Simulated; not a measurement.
## Molecular dynamics of Rb8Mg4H15, charge -1

Input:

```yaml
crystal:
  lattice:
    - [8.267122, 0.0, 0.0]
    - [0.0, 6.397841, 0.0]
    - [0.0, 0.0, 11.236933]
  atoms:
    - { symbol: Rb, position: [0.12190376, 0.27056246, 0.60612062] }
    - { symbol: Rb, position: [0.67334664, 0.28607872, 0.92337251] }
    - { symbol: Rb, position: [0.82502746, 0.71511518, 0.43234675] }
    - { symbol: Rb, position: [0.30058924, 0.69573677, 0.0954042] }
    - { symbol: Rb, position: [0.53278773, 0.23666644, 0.28155544] }
    - { symbol: Rb, position: [1.05090567, 0.27057938, 0.21213881] }
    - { symbol: Rb, position: [0.47001085, 0.71953453, 0.69518847] }
    - { symbol: Rb, position: [0.01745995, 0.79155582, 0.76687808] }
    - { symbol: Mg, position: [0.23410722, 0.26912615, 0.90947851] }
    - { symbol: Mg, position: [0.70151535, 0.22466424, 0.6042404] }
    - { symbol: Mg, position: [0.81861264, 0.80083558, 0.07565837] }
    - { symbol: Mg, position: [0.27077712, 0.74225456, 0.37925729] }
    - { symbol: H, position: [0.2799318, 0.50474771, 0.83311535] }
    - { symbol: H, position: [0.75651222, 0.09434793, 0.73971158] }
    - { symbol: H, position: [0.72179334, 1.01878242, 0.15251069] }
    - { symbol: H, position: [0.27075467, 0.50350863, 0.30883749] }
    - { symbol: H, position: [0.81603672, 0.5461419, 0.15679422] }
    - { symbol: H, position: [0.12720855, 0.83281616, 0.25779119] }
    - { symbol: H, position: [0.33478744, 0.10124914, 0.78230442] }
    - { symbol: H, position: [0.82805395, 0.48473625, 0.64921865] }
    - { symbol: H, position: [0.0265412, 0.29103882, 0.87415355] }
    - { symbol: H, position: [0.48357034, 0.21146818, 0.56600719] }
    - { symbol: H, position: [0.98153927, 0.92302263, -0.00655114] }
    - { symbol: H, position: [0.43848481, 0.84588664, 0.28803601] }
    - { symbol: H, position: [0.8256162, 0.22742849, 0.44820643] }
    - { symbol: H, position: [0.35045532, 0.20562179, 0.05525476] }
    - { symbol: H, position: [0.6461799, 0.77146318, 0.97590295] }
total_charge: -1
basis:
  ecutwfc: 420.0
kpoints:
  mp_grid: { grid: [1, 2, 1] }
hamiltonian:
  xc: pbesol
scf:
  occupations: { method: fermi_dirac, width: 0.05 }
  lower_state_search: "off"
md:
  timestep: 0.5
  n_steps: 360
  ensemble: nve
  temperature: 650.0
  initial_velocities: maxwell_boltzmann
  seed: 174510
```

Command:

```bash
$ dft run input.yaml --threads 1 --pin off --max-ram 3072MiB --backend cpu --events-out ev --progress --plain --runs-dir out
```

It goes on from the last frame of an earlier run, with new velocities.

Output, in part (step lines):

```
md step     0: t =     0.00 fs  T =   650.0 K  F+E_penalty+E_count = -33617.07703935 eV  E_kin = 2.184494 eV  conserved = -33614.89254536 eV  (9 SCF iters)
md step     1: t =     0.50 fs  T =   652.5 K  F+E_penalty+E_count = -33617.08557235 eV  E_kin = 2.192935 eV  conserved = -33614.89263696 eV  (6 SCF iters)
md step     2: t =     1.00 fs  T =   653.7 K  F+E_penalty+E_count = -33617.08971000 eV  E_kin = 2.197006 eV  conserved = -33614.89270354 eV  (6 SCF iters)
md step     3: t =     1.50 fs  T =   653.3 K  F+E_penalty+E_count = -33617.08827803 eV  E_kin = 2.195538 eV  conserved = -33614.89273964 eV  (6 SCF iters)
md step     4: t =     2.00 fs  T =   651.0 K  F+E_penalty+E_count = -33617.08057676 eV  E_kin = 2.187834 eV  conserved = -33614.89274283 eV  (6 SCF iters)
md step     5: t =     2.50 fs  T =   646.8 K  F+E_penalty+E_count = -33617.06642193 eV  E_kin = 2.173709 eV  conserved = -33614.89271286 eV  (3 SCF iters)
md step     6: t =     3.00 fs  T =   640.8 K  F+E_penalty+E_count = -33617.04614147 eV  E_kin = 2.153486 eV  conserved = -33614.89265548 eV  (3 SCF iters)
md step     7: t =     3.50 fs  T =   633.2 K  F+E_penalty+E_count = -33617.02053391 eV  E_kin = 2.127959 eV  conserved = -33614.89257461 eV  (3 SCF iters)
[... lines left out ...]
```

The steps, from the saved trajectory:

```tsv
time (fs)	T (K)	potential energy less start (eV)	conserved less start (meV/atom)
0.0	650	0.000	0.00
6.0	586	0.214	0.02
12.0	607	0.144	0.01
18.0	646	0.014	0.01
24.0	587	0.210	0.01
30.0	623	0.092	0.00
36.0	655	-0.018	0.00
42.0	525	0.420	0.02
48.0	585	0.218	0.01
54.0	693	-0.144	-0.01
60.0	662	-0.040	0.02
66.0	726	-0.256	-0.02
72.0	589	0.205	0.04
78.0	747	-0.327	-0.01
84.0	691	-0.138	0.02
90.0	693	-0.144	-0.01
96.0	615	0.118	0.03
102.0	737	-0.292	-0.03
108.0	636	0.047	0.02
114.0	679	-0.099	-0.01
120.0	533	0.393	0.04
126.0	728	-0.262	-0.02
132.0	698	-0.162	0.02
138.0	764	-0.384	-0.01
144.0	699	-0.165	0.02
150.0	702	-0.176	-0.02
156.0	565	0.287	0.03
162.0	670	-0.069	-0.01
168.0	642	0.027	0.00
174.0	577	0.245	0.01
180.0	586	0.214	0.01
```

All steps were run. The conserved energy stayed within 0.048 meV per atom of its start (net change 0.012 meV per atom), so the integration is sound. A run of 0.18 ps of so small a system gives no equilibrium averages. Limits of this set-up: coarse k mesh, charged cell in a uniform background, uncorrected.

Mean squared displacements from the first frame to the last, about the centre of mass: Rb 0.53 Å², Mg 0.24 Å², H 1.04 Å².

Last frame:

```xyz
27
Lattice="8.2671 0.0000 0.0000 0.0000 6.3978 0.0000 0.0000 0.0000 11.2369" Properties=species:S:1:pos:R:3
Rb 1.558 1.524 6.308
Rb 6.030 1.699 10.996
Rb 6.480 5.177 4.386
Rb 2.339 4.550 0.884
Rb 4.145 1.739 3.319
Rb 8.406 1.256 2.305
Rb 4.204 5.506 8.127
Rb -0.193 4.239 8.721
Mg 1.912 1.208 10.393
Mg 6.159 1.911 6.601
Mg 6.433 4.951 0.788
Mg 2.374 4.439 4.412
H 3.240 1.951 9.341
H 7.040 0.993 7.882
H 5.929 6.503 1.956
H 1.935 2.376 4.012
H 5.852 3.248 1.429
H 1.210 5.194 3.235
H 2.022 -0.755 10.001
H 5.979 3.537 7.290
H 0.267 2.133 10.390
H 4.657 1.086 6.027
H 8.178 5.316 0.249
H 3.799 4.302 3.279
H 7.272 2.541 4.835
H 2.298 1.351 1.093
H 5.010 5.180 10.827
```

Run time: 24 min on 1 thread of Arm Neoverse V1, on a shared host, peak memory 0.78 GiB.
